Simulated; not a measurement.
**CaGeN: what a guessed cell relaxes into**

Aim: relax a trial structure of CaGeN and see where it ends.

Computed with an electronic-structure code (DFT PBE, scalar-relativistic, plane waves, PAW, unless a step's input says otherwise).

3 further runs of the same task are left out: 2 that didn't finish, 1 set aside as unsound or not needed. Runs told in other sessions of the task aren't counted.

## Step 1: The starting structure

Symmetry: P-6m2, No. 187, hexagonal system. The conventional cell has a = 4.041 Å, b = 4.041 Å, c = 4.198 Å, α = 90.00°, β = 90.00°, γ = 120.00°. Ca (site symmetry -6m2) has 6 Ge at 3.14 Å and 6 N at 3.14 Å in its first shell of neighbours. Ge (site symmetry -6m2) is surrounded by 3 N at 2.33 Å. N (site symmetry -6m2) has 3 Ge at 2.33 Å and 6 Ca at 3.14 Å in its first shell of neighbours.

Structure file:

```cif
data_structure
_symmetry_space_group_name_H-M 'P 1'
_symmetry_Int_Tables_number 1
_cell_length_a 4.0405
_cell_length_b 4.0405
_cell_length_c 4.1984
_cell_angle_alpha 90.000
_cell_angle_beta 90.000
_cell_angle_gamma 120.000
_cell_volume 59.36
loop_
_atom_site_label
_atom_site_type_symbol
_atom_site_fract_x
_atom_site_fract_y
_atom_site_fract_z
_atom_site_occupancy
Ca1 Ca 0.00000 0.00000 0.00000 1
Ge1 Ge 0.33333 0.66667 0.50000 1
N1 N 0.66667 0.33333 0.50000 1
```

A structure generator made this guess: species swapped into a database cell of EuZnGe (P-6m2, No. 187), with Ca on the Eu sites, Ge on the Zn sites and N on the Ge sites. Lengths come from tabulated atomic sizes and are only a guess.

## Step 2: The guess as it stands, on a coarse mesh

input.yaml

```yaml
crystal:
  lattice:
    - [4.04054151, 0.0, 0.0]
    - [-2.02027076, 3.49921159, 0.0]
    - [0.0, 0.0, 4.1983507]
  atoms:
    - { symbol: Ca, position: [0.0, 0.0, 0.0] }
    - { symbol: Ge, position: [0.33333333, 0.66666667, 0.5] }
    - { symbol: "N", position: [0.66666667, 0.33333333, 0.5] }
basis:
  ecutwfc: 420
kpoints:
  mp_grid: { grid: [6, 6, 4] }
hamiltonian:
  xc: pbe
scf:
  occupations: { method: gaussian, width: 0.1 }
  lower_state_search: "off"
output:
  forces: true
  stress: true
  eigenvalues: true
```

Command:

```
dft run input.yaml --threads 1 --pin off --max-ram 2560MiB --backend cpu --events-out ev --progress --plain --runs-dir out
```

Standard output, shortened:

```text
[...]
SCF converged after 8 iterations
Free energy (F): -6495.566069 eV
[...]
E sigma→0 (E₀):  -6495.563312 eV
Entropy (-TS):   -0.005514 eV (-1.838 meV/atom)
Fermi energy:    7.978291 eV
[...]
--- Forces (eV/Å), atoms counted from 1 ---
  atom   1  Ca    -0.00000000    -0.00000000     0.00000000
  atom   2  Ge     0.00000000     0.00000000    -0.00000000
  atom   3  N     -0.00000000    -0.00000000     0.00000000
[...]
--- Stress (GPa, compression-positive) ---
       -9.496100      -0.000000       0.000000
        0.000000      -9.496100       0.000000
        0.000000       0.000000      -5.568147
  P = ⅓ Tr σ = -8.1868 GPa (-81.868 kbar)
--- Band table (eV; the first three rows and the last of 21) ---
  k-point 0: bands = ["-33.4228", "-16.5191", "-16.5191", "-16.4496", "-16.4496", "-16.4293", "-14.4579", "-14.3736", "-14.3736", "-6.1636", "1.8717", "5.0827", "5.0827", "5.3556", "8.6830", "10.0345", "10.0345", "10.7349", "11.7989"]
[...]
```

It took 4.9 s on 1 thread of AMD EPYC 7R43 (Zen 3), shared host; peak memory 0.38 GiB.

Read-out: pressure -8.2 GPa, largest force 0.00 eV/Å, gap on this mesh none (metal). A cheap, loose relaxation comes first.

## Step 3: Coarse relaxation

Changes to input.yaml since step 2:

```diff
@@ -22 +22,6 @@
   eigenvalues: true
+relax:
+  adjacent_minimum: "off"
+  f_tol: 0.04
+  max_steps: 70
+  cell: { stress_tol: 0.4 }
```

Command:

```
dft run input.yaml --threads 1 --pin off --max-ram 2560MiB --backend cpu --events-out ev --progress --plain --runs-dir out
```

Standard output:

```text
Warning: RAYON_NUM_THREADS=1 ignored (pool sized by the plan → 1); use --threads N
Engine: dft, x86_64-unknown-linux-gnu
Pseudopotentials: kind: paw
Pseudopotential: Ca, paw, valence charge 10, recommended cutoff 420 eV (normal), Ca.paw
Pseudopotential: Ge, paw, valence charge 14, recommended cutoff 420 eV (normal), Ge.paw
Pseudopotential: N, paw, valence charge 5, recommended cutoff 420 eV (normal), N.paw
Functional definition: PBE
  parameter kappa = 0.804
  parameter beta = 0.06672455060314922
  exchange = pbe_x(kappa = kappa, mu = beta*pi^2/3)
  correlation = pbe_c(beta = beta)
Crystal: 3 atoms, lattice volume = 59.359 Å³
Basis set: ecut = 420 eV, 1167 PW (Γ), exchange–correlation on 60×60×60 points (8 copies of the dense FFT grid, shifted against one another)
Bands: 19, of which v1, the nominal top of the filled ones, is band 15 counted from 1 (14 counted from 0)
Symmetry: 12 space group operations
Space group: P-6m2 (ITA 187), of the structure as read, at distance tolerance 3.9e-5 Å
k-points: 21 of 144 (time reversal used)
Non-local potential: Ca, projectors of the file, l = 0: 3, l = 1: 2, l = 2: 2
Non-local potential: Ge, projectors of the file, l = 0: 2, l = 1: 2, l = 2: 3, l = 3: 1
Non-local potential: N, projectors of the file, l = 0: 2, l = 1: 2, l = 2: 1
PAW form: soft (Blöchl's): semilocal exchange-correlation on the pseudo side does not see the compensation charge
PAW one-centre angular grid: Ca, 110 points (default); XC on 64 Gauss nodes
PAW one-centre angular grid: Ge, 590 points (default); XC on 64 Gauss nodes
PAW one-centre angular grid: N, 110 points (default); XC on 64 Gauss nodes
Initial density: superposition of atomic densities (neutral atoms: chi_scale 0, normalization atom), corrected by the library's trained network
Initial wavefunctions: pseudopotential atomic-orbital guess
Functional: x = pbe(κ = 0.804, μ = 0.2195149727645171), c = pbe(β = 0.06672455060314922)
SCF iter   1: F=—  HF=-6495.570699 eV  |F-HF|=—  |Δ(HF+E_count)|=         —  Δρ=6.03e-3  dr2=2.38e-2  ethr=1.77e-3  ⟨swp⟩=5.8  Hψ=1995  notcnv=0
preconditioner: auto → Kerker (q_TF=auto, 2.421 Å⁻¹)  [metal: Δε(μ)=0.066 eV  Ē_g=18.942 eV  σ=0.100 eV  W_gap=0.34  n_scr=20 (ndim 8)  ℏωp=25.0 eV  f_vac=0.000  D(μ)=1.05/eV (n_scr^D=2)]
SCF iter   2: F=—  HF=-6495.568151 eV  |F-HF|=—  |Δ(HF+E_count)|=   2.55e-3  Δρ=3.05e-3  dr2=6.18e-3  ethr=8.21e-5  ⟨swp⟩=1.0  Hψ=567  notcnv=0
SCF iter   3: F=—  HF=-6495.566510 eV  |F-HF|=—  |Δ(HF+E_count)|=   1.64e-3  Δρ=9.35e-4  dr2=1.55e-3  ethr=2.13e-5  ⟨swp⟩=1.7  Hψ=450  notcnv=0
SCF iter   4: F=—  HF=-6495.566089 eV  |F-HF|=—  |Δ(HF+E_count)|=   4.20e-4  Δρ=4.17e-4  dr2=2.26e-4  ethr=5.35e-6  ⟨swp⟩=2.1  Hψ=510  notcnv=0
SCF iter   5: F=—  HF=-6495.566070 eV  |F-HF|=—  |Δ(HF+E_count)|=   1.94e-5  Δρ=2.56e-4  dr2=3.89e-5  ethr=7.79e-7  ⟨swp⟩=2.0  Hψ=661  notcnv=0
SCF iter   6: F=—  HF=-6495.566066 eV  |F-HF|=—  |Δ(HF+E_count)|=   3.86e-6  Δρ=9.44e-5  dr2=5.53e-6  ethr=1.34e-7  ⟨swp⟩=2.0  Hψ=669  notcnv=0
SCF iter   7: F=—  HF=-6495.566068 eV  |F-HF|=—  |Δ(HF+E_count)|=   2.29e-6  Δρ=1.82e-5  dr2=2.16e-7  ethr=1.91e-8  ⟨swp⟩=2.0  Hψ=458  notcnv=0
SCF iter   8: F=-6495.566069 eV  HF=-6495.566069 eV  |F-HF|=3.05e-9  |Δ(HF+E_count)|=   8.90e-8  Δρ=5.56e-6  dr2=2.60e-8  ethr=3.45e-10  ⟨swp⟩=5.9  Hψ=1626  notcnv=0
SCF 1 converged in 8 iterations: F = -6495.566069 eV  dr2 = 2.60e-8
relax step   1: F+E_penalty+E_count = -6495.56606856 eV  Δ(F+E_penalty+E_count) = +0.000e0 eV  max|allowed force component| = 7.394e-16 eV/Å  Δτ_max = 0.0000 Å  P = -8.187 GPa  Ω = 59.359 Å³  (8 SCF iters, dr2 threshold 1.00e-7 eV, accepted)
Crystal: 3 atoms, lattice volume = 51.249 Å³
Basis set: ecut = 420 eV, 1021 PW (Γ), exchange–correlation on 60×60×60 points (8 copies of the dense FFT grid, shifted against one another)
Initial density: handed on by an earlier stage of this run
Initial wavefunctions: those handed on with the density
iter 1 solved again at ethr=1.92e-4 eV; its pass at ethr=3.10e-3 eV (dr2=5.57e-2 eV) is discarded
SCF iter   1: F=—  HF=-6495.817752 eV  |F-HF|=—  |Δ(HF+E_count)|=         —  Δρ=6.50e-3  dr2=5.58e-2  ethr=1.92e-4  ⟨swp⟩=1.0  Hψ=2302  notcnv=0
preconditioner: auto → Resta (q_TF=auto, 2.481 Å⁻¹)  ε∞=3.0  [insulator: Δε(μ)=0.165 eV  Ē_g=19.153 eV  σ=0.100 eV  W_gap=0.70  n_scr=20 (ndim 8)  ℏωp=27.0 eV  f_vac=0.000  D(μ)=1.00/eV (n_scr^D=2)  ε∞_Penn≈3.0]
SCF iter   2: F=—  HF=-6495.802019 eV  |F-HF|=—  |Δ(HF+E_count)|=   1.57e-2  Δρ=3.32e-3  dr2=9.82e-3  ethr=1.92e-4  ⟨swp⟩=2.2  Hψ=576  notcnv=0
SCF iter   3: F=—  HF=-6495.799366 eV  |F-HF|=—  |Δ(HF+E_count)|=   2.65e-3  Δρ=1.12e-3  dr2=6.94e-4  ethr=3.38e-5  ⟨swp⟩=2.1  Hψ=572  notcnv=0
SCF iter   4: F=—  HF=-6495.799390 eV  |F-HF|=—  |Δ(HF+E_count)|=   2.44e-5  Δρ=3.62e-4  dr2=6.77e-5  ethr=2.39e-6  ⟨swp⟩=2.0  Hψ=680  notcnv=0
SCF iter   5: F=—  HF=-6495.799374 eV  |F-HF|=—  |Δ(HF+E_count)|=   1.66e-5  Δρ=1.35e-4  dr2=1.14e-5  ethr=2.33e-7  ⟨swp⟩=2.0  Hψ=672  notcnv=0
SCF iter   6: F=-6495.799380 eV  HF=-6495.799380 eV  |F-HF|=1.44e-7  |Δ(HF+E_count)|=   6.09e-6  Δρ=1.91e-5  dr2=2.09e-7  ethr=1.03e-9  ⟨swp⟩=3.8  Hψ=2021  notcnv=0
SCF 2 converged in 6 iterations: F = -6495.799380 eV  dr2 = 2.09e-7
relax step   2: F+E_penalty+E_count = -6495.79937974 eV  Δ(F+E_penalty+E_count) = -2.333e-1 eV  max|allowed force component| = 1.429e-15 eV/Å  Δτ_max = 0.0000 Å  P = +0.291 GPa  Ω = 51.249 Å³  energy of the carried Pulay correction = +8.235e-3 eV  (6 SCF iters, dr2 threshold 3.00e-7 eV, accepted)
Crystal: 3 atoms, lattice volume = 51.696 Å³
Basis set: ecut = 420 eV, 1009 PW (Γ), exchange–correlation on 60×60×60 points (8 copies of the dense FFT grid, shifted against one another)
iter 1 solved again at ethr=4.54e-6 eV; its pass at ethr=3.10e-3 eV (dr2=1.32e-3 eV) is discarded
SCF iter   1: F=—  HF=-6495.802649 eV  |F-HF|=—  |Δ(HF+E_count)|=         —  Δρ=1.72e-3  dr2=1.47e-3  ethr=4.54e-6  ⟨swp⟩=1.5  Hψ=2209  notcnv=0
preconditioner: auto → Resta (q_TF=auto, 2.478 Å⁻¹)  ε∞=2.9  [insulator: Δε(μ)=0.298 eV  Ē_g=19.302 eV  σ=0.100 eV  W_gap=0.83  n_scr=20 (ndim 8)  ℏωp=26.8 eV  f_vac=0.000  D(μ)=0.91/eV (n_scr^D=2)  ε∞_Penn≈2.9]
SCF iter   2: F=—  HF=-6495.802381 eV  |F-HF|=—  |Δ(HF+E_count)|=   2.67e-4  Δρ=7.33e-4  dr2=2.19e-4  ethr=4.54e-6  ⟨swp⟩=2.0  Hψ=446  notcnv=0
SCF iter   3: F=—  HF=-6495.802354 eV  |F-HF|=—  |Δ(HF+E_count)|=   2.68e-5  Δρ=1.54e-4  dr2=9.79e-6  ethr=7.55e-7  ⟨swp⟩=2.6  Hψ=598  notcnv=0
SCF iter   4: F=—  HF=-6495.802355 eV  |F-HF|=—  |Δ(HF+E_count)|=   2.98e-7  Δρ=4.85e-5  dr2=1.14e-6  ethr=3.38e-8  ⟨swp⟩=2.0  Hψ=678  notcnv=0
iter 5 did not close the SCF: its close was put off for the readings that it lacked (scf_convergence_deferred on its scf_iter line)
SCF iter   5: F=-6495.802355 eV  HF=-6495.802355 eV  |F-HF|=9.86e-8  |Δ(HF+E_count)|=   3.03e-7  Δρ=2.01e-5  dr2=1.73e-7  ethr=3.93e-9  ⟨swp⟩=2.1  Hψ=647  notcnv=0
SCF iter   6: F=-6495.802355 eV  HF=-6495.802355 eV  |F-HF|=1.33e-10  |Δ(HF+E_count)|=   1.15e-7  Δρ=3.40e-6  dr2=7.84e-9  ethr=5.95e-10  ⟨swp⟩=2.1  Hψ=1249  notcnv=0
SCF 3 converged in 6 iterations: F = -6495.802355 eV  dr2 = 7.84e-9
relax step   3: F+E_penalty+E_count = -6495.80235519 eV  Δ(F+E_penalty+E_count) = -2.975e-3 eV  max|allowed force component| = 4.900e-16 eV/Å  Δτ_max = 0.0000 Å  P = -0.020 GPa  Ω = 51.696 Å³  energy of the carried Pulay correction = +7.656e-3 eV  (6 SCF iters, dr2 threshold 3.00e-7 eV, accepted)
Basis set: ecut = 420 eV, 1009 PW (Γ), exchange–correlation on 54×54×60 points (8 copies of the dense FFT grid, shifted against one another)
Initial wavefunctions: pseudopotential atomic-orbital guess (no wavefunctions were taken with the density)
iter 1 solved again at ethr=4.43e-6 eV; its pass at ethr=3.10e-3 eV (dr2=1.28e-3 eV) is discarded
SCF iter   1: F=—  HF=-6495.798000 eV  |F-HF|=—  |Δ(HF+E_count)|=         —  Δρ=2.96e-4  dr2=7.47e-6  ethr=4.43e-6  ⟨swp⟩=2.0  Hψ=2711  notcnv=0
eigensolver tolerance schedule: the retry pair's looser diagonalisation over-reported the residual by 170.90 of it (diagonalisation noise at 0.32 of the residual, at the tolerance the schedule requests for it); recorded, not acted on — ethr = c·dr2/N_el stays at c = 1.0e-1
preconditioner: auto → Resta (q_TF=auto, 2.478 Å⁻¹)  ε∞=2.9  [insulator: Δε(μ)=0.302 eV  Ē_g=19.287 eV  σ=0.100 eV  W_gap=0.83  n_scr=20 (ndim 8)  ℏωp=26.8 eV  f_vac=0.000  D(μ)=0.90/eV (n_scr^D=2)  ε∞_Penn≈2.9]
SCF iter   2: F=—  HF=-6495.798016 eV  |F-HF|=—  |Δ(HF+E_count)|=   1.64e-5  Δρ=1.53e-4  dr2=1.81e-6  ethr=2.58e-8  ⟨swp⟩=2.0  Hψ=692  notcnv=0
SCF iter   3: F=—  HF=-6495.798021 eV  |F-HF|=—  |Δ(HF+E_count)|=   5.25e-6  Δρ=3.44e-5  dr2=9.13e-8  ethr=6.25e-9  ⟨swp⟩=2.9  Hψ=634  notcnv=0
SCF iter   4: F=—  HF=-6495.798022 eV  |F-HF|=—  |Δ(HF+E_count)|=   3.63e-7  Δρ=7.19e-6  dr2=9.54e-9  ethr=3.15e-10  ⟨swp⟩=2.0  Hψ=681  notcnv=0
iter 5 did not close the SCF: its close was put off for the readings that it lacked (scf_convergence_deferred on its scf_iter line)
SCF iter   5: F=-6495.798022 eV  HF=-6495.798022 eV  |F-HF|=1.37e-10  |Δ(HF+E_count)|=   6.83e-9  Δρ=1.11e-6  dr2=2.96e-10  ethr=3.29e-11  ⟨swp⟩=2.0  Hψ=676  notcnv=0
SCF iter   6: F=-6495.798022 eV  HF=-6495.798022 eV  |F-HF|=1.00e-11  |Δ(HF+E_count)|=  1.91e-10  Δρ=1.59e-7  dr2=1.32e-11  ethr=1.02e-12  ⟨swp⟩=2.0  Hψ=1211  notcnv=0
SCF 4 converged in 6 iterations: F = -6495.798022 eV  dr2 = 1.32e-11
relax step   4: F+E_penalty+E_count = -6495.79802179 eV  Δ(F+E_penalty+E_count) = +4.333e-3 eV  max|allowed force component| = 7.401e-16 eV/Å  Δτ_max = 0.0000 Å  P = -0.144 GPa  Ω = 51.696 Å³  stress off target by 3.34e-1 GPa  SCF on the basis re-selected at this cell (its energy is not comparable with the rows above)  (6 SCF iters)
basis re-selected at this cell: Δ(F+E_penalty+E_count) = +4.333e-3 eV, ΔP = -0.125 GPa vs the last step (what re-selecting the basis moved, of the pressure what is left beyond the Pulay correction that the steps carried, after the strain that the cell walked since its last selection, with what the two solves' SCF thresholds leave and, on support functions, any second-order correction that the steps lacked; it is no measure of the basis error at this ecutwfc). The dense FFT grid was sized anew with the basis: this SCF ran on 27×27×30 points, the steps before it on 30×30×30, so part of this shift can come from that change (see relax.cell in the input reference). This SCF's stress stands 3.34e-1 GPa from its target on what of the cell is left free (relax.cell.stress_tol is 4.00e-1 GPa) and its largest allowed force component is 7.40e-16 eV/Å (relax.f_tol is 4.00e-2 eV/Å): within both
SCF converged after 6 iterations
Free energy (F): -6495.798022 eV
Harris-Foulkes:  -6495.798022 eV  (|F-HF|=1.00e-11)
Internal energy: -6495.793499 eV  (E = F + TS)
E sigma→0 (E₀):  -6495.795760 eV
Entropy (-TS):   -0.004523 eV (-1.508 meV/atom)
Fermi energy:    9.637120 eV
--- Per-component energies (eV) ---
  E_band       = -243.410973
  E_kinetic    = 515.051544
  E_local      = -3187.855109  (includes V_loc(G=0)·N_el)
  E_nonlocal   = 526.380137
  E_hartree    = 1302.763245
  E_xc         = -273.138622
  E_vxc        = -312.378078  (∫ρ·V_xc dr)
  E_paw        = -3001.530499  (= ΣΔE_a)
  E_vpaw       = -390.136333  (= ΣTr[D̂ρ^β])
  E_aug_tail   = 0.000448  (compensation charges beyond the density's cutoff)
  E_ewald      = -2377.464643
  E_smearing   = -0.004523  (= −TS)
  E_closure    = 0.000000  (closes the sum)
  Σ components = -6495.798022   (vs F -6495.798022, Δ=0.00e0)
--- Forces (eV/Å), atoms counted from 1 ---
  atom   1  Ca     0.00000000     0.00000000     0.00000000
  atom   2  Ge     0.00000000    -0.00000000     0.00000000
  atom   3  N     -0.00000000     0.00000000    -0.00000000
  max |Σ_I F_I| component: 4.44e-16 eV/Å
--- Stress (GPa, compression-positive) ---
       -0.049815       0.000000       0.000000
        0.000000      -0.049815      -0.000000
        0.000000      -0.000000      -0.333813
  P = ⅓ Tr σ = -0.1445 GPa (-1.445 kbar)
--- Band table (eV; the first three rows and the last of 21) ---
  k-point 0: bands = ["-31.4023", "-14.8727", "-14.8727", "-14.7839", "-14.7839", "-14.7696", "-12.4877", "-12.3550", "-12.3550", "-5.3697", "3.9971", "6.2635", "6.2635", "6.4955", "10.1341", "11.9263", "11.9263", "12.8666", "13.7555"]
  k-point 1: bands = ["-31.4003", "-14.8716", "-14.8716", "-14.7861", "-14.7861", "-14.7674", "-12.5453", "-12.3510", "-12.3510", "-5.2096", "4.1103", "5.5336", "6.3686", "6.3686", "10.6516", "11.3746", "11.3746", "12.8000", "13.1026"]
  k-point 2: bands = ["-31.3983", "-14.8704", "-14.8704", "-14.7884", "-14.7884", "-14.7651", "-12.6014", "-12.3470", "-12.3470", "-5.0442", "4.2329", "4.8147", "6.4781", "6.4781", "10.5505", "11.0775", "11.0775", "12.4910", "12.4910"]
  k-point 20: bands = ["-31.3837", "-14.8732", "-14.8633", "-14.7975", "-14.7866", "-14.7504", "-12.5220", "-12.4614", "-12.4398", "-4.2040", "0.7657", "4.3815", "6.6579", "7.6287", "10.7002", "11.3358", "13.8372", "14.1486", "14.3733"]
--- Relaxed structure (3 steps of the walk, 3 accepted, 1 SCFs on fresh bases) ---
  F+E_penalty+E_count = -6495.79802179 eV   max|allowed force component| = 7.401e-16 eV/Å   (the final SCF, on the basis selected at the relaxed cell)
  cell:  # Å, volume = 51.6962 Å³
    - [3.8338490037010624, 2.73908050761123e-9, 4.476988430451133e-27]
    - [-1.9169245042226446, 3.3202106301092402, 5.426836114772602e-18]
    - [1.1054907091140505e-33, 6.511112750924214e-18, 4.061234539897527]
  atoms:
    - { symbol: Ca, position: [-1.4779912700249582e-33, 4.500964488815363e-33, -4.281525635201034e-34] }
    - { symbol: Ge, position: [0.3333333333333333, 0.6666666666666666, 0.49999999999999994] }
    - { symbol: N, position: [0.6666666666666666, 0.33333333333333337, 0.49999999999999994] }
```

Wall time 17 s (1 thread of AMD EPYC 7R43 (Zen 3), shared host); peak memory 0.4 GiB.

Step by step:

```csv
step,energy from step 1 (eV/cell),largest force component (eV/Å),pressure (GPa),volume (Å³)
1,0.0000,0.0000,-8.19,59.36
2,-0.2333,0.0000,0.29,51.25
3,-0.2363,0.0000,-0.02,51.70
4,-0.2320,0.0000,-0.14,51.70
```

Step 1 is the start. Step 4 repeats the geometry before it on a plane-wave basis chosen anew for that cell, so its energy need not be comparable with the rows above.

|  | before | after | change |
| --- | --- | --- | --- |
| a (Å) | 4.041 | 3.834 | -5.1 % |
| b (Å) | 4.041 | 3.834 | -5.1 % |
| c (Å) | 4.198 | 4.061 | -3.3 % |
| volume (Å³/atom) | 19.79 | 17.23 | -12.9 % |
| shortest distance (Å) | 2.333 | 2.213 | -5.1 % |
| space group (0.01 Å) | P-6m2 | P-6m2 | same |

Forces and stress were held to the start's 12 operations: a distortion of lower symmetry was not tested.

(Continued in part 2 of 2.)
